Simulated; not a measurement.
**MgO: energies, forces and stress near the listed structure**

A set of self-consistent runs on MgO under moves of single atoms, swapped elements, distortions that keep the symmetry, other functionals, to map its energy surface near the listed cell.

Method: DFT PBEsol, scalar-relativistic, plane waves, PAW.

### 1 The structure to begin with

The structure is hexagonal, space group P6_3mc (No. 186). Conventional cell: a = 3.308 Å, b = 3.308 Å, c = 4.983 Å, α = 90.00°, β = 90.00°, γ = 120.00°. Mg (site symmetry 3m) is surrounded by 4 O at 1.97 to 1.99 Å. O (site symmetry 3m) has 4 Mg at 1.97 to 1.99 Å as nearest neighbours.

Structure file:

```xyz
4
Lattice="3.3078 0.0000 0.0000 -1.6539 2.8646 0.0000 0.0000 0.0000 4.9829" Properties=species:S:1:pos:R:3 pbc="T T T"
Mg    0.0000    1.9098    0.0108
Mg    1.6539    0.9549    2.5022
O     0.0000    1.9098    2.0053
O     1.6539    0.9549    4.4968
```

The structure comes from the Materials Project (structure only).

### 2 Another functional, on a distorted cell: r2SCAN

What differs from the listed cell: strain xx, yy, zz, yz, xz, xy = +0.0, +0.0, +3.0, +0.0, +0.0, +0.0 %; atoms moved by 0.25 Å root mean square, at most 0.25 Å.

Input file input.yaml:

```yaml
crystal:
  lattice:
    - [3.3075885193, 0.0, 0.0]
    - [-1.6537942597, 2.8644556829, 0.0]
    - [0.0, 0.0, 5.1320691472]
  atoms:
    - { symbol: Mg, position: [0.33333333, 0.66666667, -0.0480120314] }
    - { symbol: Mg, position: [0.66666667, 0.33333333, 0.4519879686] }
    - { symbol: O, position: [0.33333333, 0.66666667, 0.4526120314] }
    - { symbol: O, position: [0.66666667, 0.33333333, 0.9526120314] }
basis:
  ecutwfc: 500
kpoints:
  mp_grid: { grid: [9, 9, 6] }
hamiltonian:
  xc: r2scan
scf:
  occupations: { method: gaussian, width: 0.02 }
output:
  forces: true
  stress: true
  eigenvalues: true
```

Log, shortened:

```text
Warning: RAYON_NUM_THREADS=1 ignored (pool sized by the plan → 1); use --threads N
[...]
Pseudopotentials: kind: paw
Pseudopotential: Mg, paw, valence charge 10, recommended cutoff 500 eV (meta_gga), Mg.paw
Pseudopotential: O, paw, valence charge 6, recommended cutoff 500 eV (meta_gga), O.paw
Functional definition: r2SCAN
[...]
Crystal: 4 atoms, lattice volume = 48.623 Å³
Basis set: ecut = 500 eV, 1231 PW (Γ), exchange–correlation on 100×100×160 points (64 copies of the dense FFT grid, shifted against one another)
Bands: 20, of which v1, the nominal top of the filled ones, is band 16 counted from 1 (15 counted from 0)
Symmetry: 12 space group operations
Space group: P63mc (ITA 186), of the structure as read, at distance tolerance 3.6e-5 Å
k-points: 48 of 486 (time reversal used)
[...]
SCF iter   1: F=—  HF=-4995.598236 eV  |F-HF|=—  |Δ(HF+E_count)|=         —  Δρ=9.11e-3  dr2=2.58e-2  dr2_τ=1.36e-1  ethr=1.77e-3  ⟨swp⟩=6.1  Hψ=4646  notcnv=0
[...]
SCF iter   6: F=-4995.695623 eV  HF=-4995.695623 eV  |F-HF|=1.22e-9  |Δ(HF+E_count)|=   7.84e-7  Δρ=1.52e-5  dr2=8.01e-8  dr2_τ=6.68e-9  ethr=3.13e-10  ⟨swp⟩=3.1  Hψ=4131  notcnv=0
[...]
SCF converged after 6 iterations
Free energy (F): -4995.695623 eV
[...]
E sigma→0 (E₀):  -4995.695623 eV
Fermi energy:    6.534796 eV
[...]
--- Forces (eV/Å), atoms counted from 1 ---
  atom   1  Mg     0.00000000    -0.00000000    -0.01005625
  atom   2  Mg    -0.00000000     0.00000000    -0.01005625
  atom   3  O     -0.00000000     0.00000000     0.00985493
  atom   4  O      0.00000000     0.00000000     0.00985493
[...]
--- Stress (GPa, compression-positive) ---
        6.823286      -0.000000       0.000000
        0.000000       6.823286      -0.000000
       -0.000000      -0.000000     -13.616837
  P = ⅓ Tr σ = 0.0099 GPa (0.099 kbar)
--- Band table (eV; the first three rows and the last of 48) ---
  k-point 0: bands = ["-70.1794", "-70.1766", "-35.3916", "-35.3605", "-35.2453", "-35.2453", "-35.2395", "-35.2395", "-12.7660", "-12.0777", "1.2481", "3.4486", "3.4486", "3.7747", "3.7747", "4.7983", "8.2713", "14.0985", "15.1158", "19.6986"]
[...]
```

Run time: 7.7 s. Hardware: 1 thread of an x86-64 CPU, shared host; peak memory 0.5 GiB.

### 3 A single atom displaced

What differs from the listed cell: atom 3 (O) moved by 0.15 Å.

Input file input.yaml:

```yaml
crystal:
  lattice:
    - [3.3077869865, 0.0, 0.0]
    - [-1.6538934933, 2.8646275606, 0.0]
    - [0.0, 0.0, 4.98288167]
  atoms:
    - { symbol: Mg, position: [0.33333333, 0.66666667, 0.00215974] }
    - { symbol: Mg, position: [0.66666667, 0.33333333, 0.50215974] }
    - { symbol: O, position: [0.3143768584, 0.6285360587, 0.4230708924] }
    - { symbol: O, position: [0.66666667, 0.33333333, 0.90244026] }
basis:
  ecutwfc: 420
kpoints:
  mp_grid: { grid: [9, 9, 6] }
hamiltonian:
  xc: pbesol
scf:
  occupations: { method: gaussian, width: 0.02 }
output:
  forces: true
  stress: true
  eigenvalues: true
  populations: true
```

Log, shortened:

```text
Warning: RAYON_NUM_THREADS=1 ignored (pool sized by the plan → 1); use --threads N
[...]
Pseudopotentials: kind: paw
Pseudopotential: Mg, paw, valence charge 10, recommended cutoff 420 eV (normal), Mg.paw
Pseudopotential: O, paw, valence charge 6, recommended cutoff 420 eV (normal), O.paw
Functional definition: PBEsol
[...]
Crystal: 4 atoms, lattice volume = 47.216 Å³
Basis set: ecut = 420 eV, 929 PW (Γ), exchange–correlation on 48×48×72 points (8 copies of the dense FFT grid, shifted against one another)
Bands: 20, of which v1, the nominal top of the filled ones, is band 16 counted from 1 (15 counted from 0)
Symmetry: 1 space group operations
Space group: P1 (ITA 1), of the structure as read, at distance tolerance 3.6e-5 Å
k-points: 244 of 486 (time reversal used)
[...]
E sigma→0 (E₀):  -4951.161059 eV
Fermi energy:    6.647119 eV
[...]
--- Forces (eV/Å), atoms counted from 1 ---
  atom   1  Mg     0.00035828    -0.10960426     0.15515123
  atom   2  Mg     0.00552684    -0.94027575     0.40783439
  atom   3  O     -0.00617591     1.11532926    -1.03071913
  atom   4  O      0.00029070    -0.06541201     0.46771724
[...]
--- Stress (GPa, compression-positive) ---
        6.215537      -0.014877       0.006269
       -0.014877      -0.987863      -0.918420
        0.006269      -0.918419      -2.567216
  P = ⅓ Tr σ = 0.8868 GPa (8.868 kbar)
--- Band table (eV; the first three rows and the last of 244) ---
  k-point 0: bands = ["-66.6431", "-66.3453", "-33.6199", "-33.5770", "-33.5752", "-33.3254", "-33.2927", "-33.2673", "-11.2400", "-10.3883", "1.6347", "4.0534", "4.2115", "4.4919", "4.5029", "5.0291", "8.2651", "13.4455", "15.1462", "18.7639"]
[...]
--- Löwdin populations: 4 sites ---
  site symbol       q [e]
     0     Mg      8.4793
     1     Mg      8.4669
     2      O      7.3822
     3      O      7.3847
  spilling = 0.008965 (of n_electrons = 32.000000)
```

Wall time 19 s (1 thread of an x86-64 CPU, shared host); peak memory 0.52 GiB.

Site by site:

```
atom  Löwdin electrons
 Mg1              8.48
 Mg2              8.47
  O3              7.38
  O4              7.38
```

The Löwdin counts miss 0.29 of the 32 electrons, which the atomic orbitals do not span, so they are no charges.

### 4 Substitution of an element, cell strained: Mg → Ca, first probe

The change: Ca takes all sites of Mg, and lengths are scaled by 1.101 as a first guess of the size; strain xx, yy, zz, yz, xz, xy = +0.3, +0.3, +0.3, +0.0, +0.0, +0.0 %.

Input file input.yaml:

```yaml
crystal:
  lattice:
    - [3.6546175604, 0.0, 0.0]
    - [-1.8273087803, 3.1649916484, 0.0]
    - [0.0, 0.0, 5.5053505341]
  atoms:
    - { symbol: Ca, position: [0.33333333, 0.66666667, 0.00215974] }
    - { symbol: Ca, position: [0.66666667, 0.33333333, 0.50215974] }
    - { symbol: O, position: [0.33333333, 0.66666667, 0.40244026] }
    - { symbol: O, position: [0.66666667, 0.33333333, 0.90244026] }
basis:
  ecutwfc: 420
kpoints:
  mp_grid: { grid: [6, 6, 4] }
hamiltonian:
  xc: pbesol
scf:
  occupations: { method: gaussian, width: 0.1 }
output:
  forces: true
  stress: true
  eigenvalues: true
```

Log, shortened:

```text
[...]
SCF converged after 7 iterations
Free energy (F): -4715.419042 eV
[...]
E sigma→0 (E₀):  -4715.419042 eV
Fermi energy:    7.269725 eV
[...]
--- Forces (eV/Å), atoms counted from 1 ---
  atom   1  Ca     0.00000000    -0.00000000    -0.07409884
  atom   2  Ca    -0.00000000     0.00000000    -0.07409884
  atom   3  O     -0.00000000    -0.00000000     0.07407266
  atom   4  O      0.00000000     0.00000000     0.07407266
[...]
--- Stress (GPa, compression-positive) ---
        8.549059       0.000000       0.000000
        0.000000       8.549059       0.000000
        0.000000      -0.000000       4.732329
  P = ⅓ Tr σ = 7.2768 GPa (72.768 kbar)
--- Band table (eV; the first three rows and the last of 21) ---
  k-point 0: bands = ["-30.9895", "-30.8921", "-12.9593", "-12.1018", "-12.1018", "-11.9912", "-11.9912", "-11.9519", "-9.3978", "-8.6868", "4.5068", "4.5761", "4.5761", "4.8461", "4.8461", "5.0072", "9.1265", "12.7576", "12.7576", "12.7698"]
[...]
```

Run time: 2.5 s. Hardware: 1 thread of an x86-64 CPU, shared host; peak memory 0.36 GiB.

### 5 One element swapped, cell strained: Mg → Ca

Edit input.yaml of step 4 so:

```diff
@@ -13,3 +13,3 @@
 kpoints:
-  mp_grid: { grid: [6, 6, 4] }
+  mp_grid: { grid: [9, 9, 4] }
 hamiltonian:
@@ -17,3 +17,3 @@
 scf:
-  occupations: { method: gaussian, width: 0.1 }
+  occupations: { method: gaussian, width: 0.02 }
 output:
```

Log, shortened:

```text
Warning: RAYON_NUM_THREADS=1 ignored (pool sized by the plan → 1); use --threads N
[...]
Pseudopotentials: kind: paw
Pseudopotential: Ca, paw, valence charge 10, recommended cutoff 420 eV (normal), Ca.paw
Pseudopotential: O, paw, valence charge 6, recommended cutoff 420 eV (normal), O.paw
Functional definition: PBEsol
[...]
Crystal: 4 atoms, lattice volume = 63.679 Å³
Basis set: ecut = 420 eV, 1207 PW (Γ), exchange–correlation on 50×50×80 points (8 copies of the dense FFT grid, shifted against one another)
Bands: 20, of which v1, the nominal top of the filled ones, is band 16 counted from 1 (15 counted from 0)
Symmetry: 12 space group operations
Space group: P63mc (ITA 186), of the structure as read, at distance tolerance 4.0e-5 Å
k-points: 36 of 324 (time reversal used)
[...]
SCF iter   7: F=-4715.418955 eV  HF=-4715.418955 eV  |F-HF|=5.05e-9  |Δ(HF+E_count)|=   1.15e-7  Δρ=4.89e-6  dr2=1.44e-8  ethr=3.13e-10  ⟨swp⟩=5.1  Hψ=2802  notcnv=0
[...]
SCF converged after 7 iterations
Free energy (F): -4715.418955 eV
[...]
E sigma→0 (E₀):  -4715.418955 eV
Fermi energy:    7.259314 eV
[...]
--- Forces (eV/Å), atoms counted from 1 ---
  atom   1  Ca     0.00000000    -0.00000000    -0.07404034
  atom   2  Ca    -0.00000000     0.00000000    -0.07404034
  atom   3  O     -0.00000000    -0.00000000     0.07402851
  atom   4  O     -0.00000000     0.00000000     0.07402851
[...]
--- Stress (GPa, compression-positive) ---
        8.548791       0.000000       0.000000
        0.000000       8.548791       0.000000
        0.000000       0.000000       4.732423
  P = ⅓ Tr σ = 7.2767 GPa (72.767 kbar)
--- Band table (eV; the first three rows and the last of 36) ---
  k-point 0: bands = ["-30.9895", "-30.8921", "-12.9593", "-12.1018", "-12.1018", "-11.9912", "-11.9912", "-11.9519", "-9.3978", "-8.6869", "4.5068", "4.5761", "4.5761", "4.8461", "4.8461", "5.0072", "9.1265", "12.7576", "12.7576", "12.7698"]
[...]
```

It took 4.3 s on 1 thread of an x86-64 CPU, shared host; peak memory 0.38 GiB.

### 6 A distortion that keeps the symmetry

What differs from the listed cell: strain xx, yy, zz, yz, xz, xy = +3.0, +3.0, +9.0, +0.0, +0.0, +0.0 %; atoms moved by 0.03 Å root mean square, at most 0.03 Å.

Input file input.yaml:

```yaml
crystal:
  lattice:
    - [3.4066236617, 0.0, 0.0]
    - [-1.7033118309, 2.9502226321, 0.0]
    - [0.0, 0.0, 5.4307430745]
  atoms:
    - { symbol: Mg, position: [0.33333333, 0.66666667, -0.0038608726] }
    - { symbol: Mg, position: [0.66666667, 0.33333333, 0.4961391274] }
    - { symbol: O, position: [0.33333333, 0.66666667, 0.4084608726] }
    - { symbol: O, position: [0.66666667, 0.33333333, 0.9084608726] }
basis:
  ecutwfc: 420
kpoints:
  mp_grid: { grid: [9, 9, 6] }
hamiltonian:
  xc: pbesol
scf:
  occupations: { method: gaussian, width: 0.02 }
output:
  forces: true
  stress: true
  eigenvalues: true
```

Log, shortened:

```text
Warning: RAYON_NUM_THREADS=1 ignored (pool sized by the plan → 1); use --threads N
[...]
Pseudopotentials: kind: paw
Pseudopotential: Mg, paw, valence charge 10, recommended cutoff 420 eV (normal), Mg.paw
Pseudopotential: O, paw, valence charge 6, recommended cutoff 420 eV (normal), O.paw
Functional definition: PBEsol
[...]
Crystal: 4 atoms, lattice volume = 54.581 Å³
Basis set: ecut = 420 eV, 1087 PW (Γ), exchange–correlation on 48×48×80 points (8 copies of the dense FFT grid, shifted against one another)
Bands: 20, of which v1, the nominal top of the filled ones, is band 16 counted from 1 (15 counted from 0)
Symmetry: 12 space group operations
Space group: P63mc (ITA 186), of the structure as read, at distance tolerance 3.8e-5 Å
k-points: 48 of 486 (time reversal used)
[...]
SCF converged after 6 iterations
Free energy (F): -4950.889545 eV
[...]
E sigma→0 (E₀):  -4950.889545 eV
Fermi energy:    4.991899 eV
[...]
--- Forces (eV/Å), atoms counted from 1 ---
  atom   1  Mg     0.00000000    -0.00000000     0.43569439
  atom   2  Mg    -0.00000000     0.00000000     0.43569439
  atom   3  O      0.00000000    -0.00000000    -0.43568540
  atom   4  O     -0.00000000     0.00000000    -0.43568540
[...]
--- Stress (GPa, compression-positive) ---
       -9.970513       0.000000       0.000000
       -0.000000      -9.970513       0.000000
        0.000000       0.000000     -14.906433
  P = ⅓ Tr σ = -11.6158 GPa (-116.158 kbar)
--- Band table (eV; the first three rows and the last of 48) ---
  k-point 0: bands = ["-68.3461", "-68.3445", "-35.3379", "-35.3162", "-35.2718", "-35.2718", "-35.2682", "-35.2682", "-12.0814", "-11.5440", "0.7568", "3.0157", "3.0157", "3.2639", "3.2639", "3.6877", "6.2961", "11.1817", "12.4842", "17.1135"]
[...]
```

It took 4 s on 1 thread of an x86-64 CPU, shared host; peak memory 0.39 GiB.

### 7 One element swapped, cell strained: O → Se, first probe

What differs from the listed cell: Se takes all sites of O, and lengths are scaled by 1.157 as a first guess of the size; strain xx, yy, zz, yz, xz, xy = +7.0, +7.0, -2.0, +0.0, +0.0, +0.0 %; atoms moved by 0.06 Å root mean square, at most 0.06 Å.

Input file input.yaml:

```yaml
crystal:
  lattice:
    - [4.0914017236, 0.0, 0.0]
    - [-2.0457008619, 3.5432578297, 0.0]
    - [0.0, 0.0, 5.6446733499]
  atoms:
    - { symbol: Mg, position: [0.33333333, 0.66666667, 0.0142009651] }
    - { symbol: Mg, position: [0.66666667, 0.33333333, 0.5142009651] }
    - { symbol: Se, position: [0.33333333, 0.66666667, 0.3903990349] }
    - { symbol: Se, position: [0.66666667, 0.33333333, 0.8903990349] }
basis:
  ecutwfc: 420
kpoints:
  mp_grid: { grid: [6, 6, 4] }
hamiltonian:
  xc: pbesol
scf:
  occupations: { method: gaussian, width: 0.1 }
output:
  forces: true
  stress: true
  eigenvalues: true
```

Log, shortened:

```text
Warning: RAYON_NUM_THREADS=1 ignored (pool sized by the plan → 1); use --threads N
[...]
Pseudopotentials: kind: paw
Pseudopotential: Mg, paw, valence charge 10, recommended cutoff 420 eV (normal), Mg.paw
Pseudopotential: Se, paw, valence charge 16, recommended cutoff 420 eV (normal), Se.paw
Functional definition: PBEsol
[...]
Crystal: 4 atoms, lattice volume = 81.830 Å³
Basis set: ecut = 420 eV, 1603 PW (Γ), exchange–correlation on 60×60×80 points (8 copies of the dense FFT grid, shifted against one another)
Bands: 32, of which v1, the nominal top of the filled ones, is band 26 counted from 1 (25 counted from 0)
Symmetry: 12 space group operations
Space group: P63mc (ITA 186), of the structure as read, at distance tolerance 4.3e-5 Å
k-points: 21 of 144 (time reversal used)
[...]
SCF iter   1: F=—  HF=-14675.318294 eV  |F-HF|=—  |Δ(HF+E_count)|=         —  Δρ=2.61e-3  dr2=4.80e-3  ethr=1.77e-3  ⟨swp⟩=6.0  Hψ=2681  notcnv=0
[...]
SCF iter   6: F=-14675.317276 eV  HF=-14675.317276 eV  |F-HF|=7.21e-8  |Δ(HF+E_count)|=   1.46e-6  Δρ=6.70e-6  dr2=5.47e-8  ethr=1.92e-10  ⟨swp⟩=5.6  Hψ=2859  notcnv=0
[...]
SCF converged after 6 iterations
Free energy (F): -14675.317276 eV
[...]
E sigma→0 (E₀):  -14675.317276 eV
Fermi energy:    8.807764 eV
[...]
--- Forces (eV/Å), atoms counted from 1 ---
  atom   1  Mg     0.00000000    -0.00000000    -4.11136473
  atom   2  Mg     0.00000000     0.00000000    -4.11136473
  atom   3  Se     0.00000000    -0.00000000     4.11137663
  atom   4  Se    -0.00000000    -0.00000000     4.11137663
[...]
--- Stress (GPa, compression-positive) ---
       10.531295       0.000000       0.000000
        0.000000      10.531295      -0.000000
        0.000000      -0.000000      47.476628
  P = ⅓ Tr σ = 22.8464 GPa (228.464 kbar)
--- Band table (eV; the first three rows and the last of 21) ---
[...]
```

Wall time 6.1 s (1 thread of an x86-64 CPU, shared host); peak memory 0.38 GiB.

### 8 One element swapped, cell strained: O → Se

Edit input.yaml of step 7 so:

```diff
@@ -17,3 +17,3 @@
 scf:
-  occupations: { method: gaussian, width: 0.1 }
+  occupations: { method: gaussian, width: 0.02 }
 output:
```

Log, shortened:

```text
Warning: RAYON_NUM_THREADS=1 ignored (pool sized by the plan → 1); use --threads N
[...]
Pseudopotentials: kind: paw
Pseudopotential: Mg, paw, valence charge 10, recommended cutoff 420 eV (normal), Mg.paw
Pseudopotential: Se, paw, valence charge 16, recommended cutoff 420 eV (normal), Se.paw
Functional definition: PBEsol
[...]
Crystal: 4 atoms, lattice volume = 81.830 Å³
Basis set: ecut = 420 eV, 1603 PW (Γ), exchange–correlation on 60×60×80 points (8 copies of the dense FFT grid, shifted against one another)
Bands: 32, of which v1, the nominal top of the filled ones, is band 26 counted from 1 (25 counted from 0)
Symmetry: 12 space group operations
Space group: P63mc (ITA 186), of the structure as read, at distance tolerance 4.3e-5 Å
k-points: 21 of 144 (time reversal used)
[...]
SCF iter   1: F=—  HF=-14675.318294 eV  |F-HF|=—  |Δ(HF+E_count)|=         —  Δρ=2.61e-3  dr2=4.80e-3  ethr=1.77e-3  ⟨swp⟩=6.6  Hψ=2797  notcnv=0
[...]
SCF iter   6: F=-14675.317276 eV  HF=-14675.317276 eV  |F-HF|=7.19e-8  |Δ(HF+E_count)|=   1.46e-6  Δρ=6.69e-6  dr2=5.46e-8  ethr=1.92e-10  ⟨swp⟩=5.3  Hψ=2805  notcnv=0
[...]
SCF converged after 6 iterations
Free energy (F): -14675.317276 eV
[...]
E sigma→0 (E₀):  -14675.317276 eV
Fermi energy:    8.807811 eV
[...]
--- Forces (eV/Å), atoms counted from 1 ---
  atom   1  Mg    -0.00000000    -0.00000000    -4.11136487
  atom   2  Mg     0.00000000     0.00000000    -4.11136487
  atom   3  Se     0.00000000    -0.00000000     4.11137667
  atom   4  Se    -0.00000000    -0.00000000     4.11137667
[...]
--- Stress (GPa, compression-positive) ---
       10.531295       0.000000       0.000000
        0.000000      10.531295      -0.000000
        0.000000      -0.000000      47.476629
  P = ⅓ Tr σ = 22.8464 GPa (228.464 kbar)
--- Band table (eV; the first three rows and the last of 21) ---
[...]
```

Run time: 4.9 s. Hardware: 1 thread of an x86-64 CPU, shared host; peak memory 0.37 GiB.

### 9 Results

| step | case | energy (meV/atom) | pressure (GPa) | largest force (eV/Å) | gap on the mesh (eV) |
| --- | --- | --- | --- | --- | --- |
| 2 | another functional, on a distorted cell: r2SCAN | n/a | 0.0 | 0.01 | 3.47 |
| 3 | a single atom displaced | +0.0 | 0.9 | 1.52 | 3.24 |
| 5 | one element swapped, cell strained: Mg → Ca | n/a | 7.3 | 0.07 | 3.73 |
| 6 | a distortion that keeps the symmetry | +67.9 | -11.6 | 0.44 | 2.61 |
| 8 | one element swapped, cell strained: O → Se | n/a | 22.8 | 4.11 | 3.23 |

Energies are counted from step 3, with the smearing taken to zero. Other atoms or functionals have another zero of energy (n/a). 

In words: Among the distorted cells of the listed formula and level the largest force, 1.52 eV/Å, acts on O3 in step 3. Among the distorted cells of the listed formula and level the gap runs from 2.61 eV to 3.24 eV.

The gaps are Kohn-Sham values of a semilocal functional, not quasiparticle or optical gaps. Such gaps usually fall short of the measured ones.
